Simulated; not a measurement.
# Ti3O5: the cost of one run

Method: DFT PBE, scalar-relativistic, plane waves, PAW, and further levels as typed in the inputs.

## (1) The structure to begin with

It takes space group C2/m (No. 12, monoclinic). Conventional cell: a = 9.752 Å, b = 3.802 Å, c = 9.442 Å, α = 90.00°, β = 91.92°, γ = 90.00°. Ti (site symmetry m) has 6 O at 1.94 to 2.19 Å as nearest neighbours. Around Ti (site symmetry m) lie 6 O at 1.83 to 2.16 Å. Ti (site symmetry m) has 6 O at 1.96 to 2.18 Å as nearest neighbours. Around O (site symmetry m) lie 4 Ti at 2.02 to 2.17 Å. O (site symmetry m) has 3 Ti at 1.83 to 1.99 Å as nearest neighbours. O (site symmetry m) is surrounded by 4 Ti at 1.95 to 2.19 Å. O (site symmetry m) is surrounded by 3 Ti at 1.94 to 2.02 Å. O (site symmetry m) has 4 Ti at 1.96 to 2.18 Å as nearest neighbours.

Structure file:

```
CELL_PARAMETERS angstrom
4.87600 -1.90100 0.00000
4.87600 1.90100 0.00000
-0.31635 0.00000 9.43670
ATOMIC_POSITIONS crystal
Ti 0.05380 0.05380 0.36590
Ti 0.94620 0.94620 0.63410
Ti 0.77860 0.77860 0.26690
Ti 0.22140 0.22140 0.73310
Ti 0.12800 0.12800 0.04400
Ti 0.87200 0.87200 0.95600
O 0.95300 0.95300 0.15800
O 0.04700 0.04700 0.84200
O 0.86600 0.86600 0.44100
O 0.13400 0.13400 0.55900
O 0.24100 0.24100 0.24500
O 0.75900 0.75900 0.75500
O 0.58800 0.58800 0.34500
O 0.41200 0.41200 0.65500
O 0.67600 0.67600 0.06000
O 0.32400 0.32400 0.94000
```

The structure rests on an entry of the Crystallography Open Database; cell or positions may have been set otherwise for this series.

## (2) Relaxing cell and atoms: Ti3O5, no spin

Input file input.yaml:

```yaml
crystal:
  lattice:
    - [4.876, -1.901, 0.0]
    - [4.876, 1.901, 0.0]
    - [-0.3163452429, 0.0, 9.4366990885]
  atoms:
    - { symbol: Ti, position: [0.0538, 0.0538, 0.3659] }
    - { symbol: Ti, position: [0.9462, 0.9462, 0.6341] }
    - { symbol: Ti, position: [0.7786, 0.7786, 0.2669] }
    - { symbol: Ti, position: [0.2214, 0.2214, 0.7331] }
    - { symbol: Ti, position: [0.128, 0.128, 0.044] }
    - { symbol: Ti, position: [0.872, 0.872, 0.956] }
    - { symbol: O, position: [0.953, 0.953, 0.158] }
    - { symbol: O, position: [0.047, 0.047, 0.842] }
    - { symbol: O, position: [0.866, 0.866, 0.441] }
    - { symbol: O, position: [0.134, 0.134, 0.559] }
    - { symbol: O, position: [0.241, 0.241, 0.245] }
    - { symbol: O, position: [0.759, 0.759, 0.755] }
    - { symbol: O, position: [0.588, 0.588, 0.345] }
    - { symbol: O, position: [0.412, 0.412, 0.655] }
    - { symbol: O, position: [0.676, 0.676, 0.06] }
    - { symbol: O, position: [0.324, 0.324, 0.94] }
scf:
  occupations: { method: gaussian, width: 0.05 }
output:
  forces: true
  stress: true
  eigenvalues: true
hamiltonian:
  xc: pbe
kpoints:
  mp_grid: { grid: [6, 6, 3] }
relax:
  f_tol: 0.01
  max_steps: 80
  cell: { stress_tol: 0.1 }
```

Started as:

```
> dft run input.yaml --threads 8 --pin off --max-ram 16384MiB --backend cpu --events-out ev --progress --plain --runs-dir out
```

**Question.** How long does this run take on 8 threads of Intel Xeon Platinum 8259CL at 2.50GHz (Skylake/Cascade Lake), shared host, and how much memory does it need?

About 56 s, with a peak of 1.2 GiB.
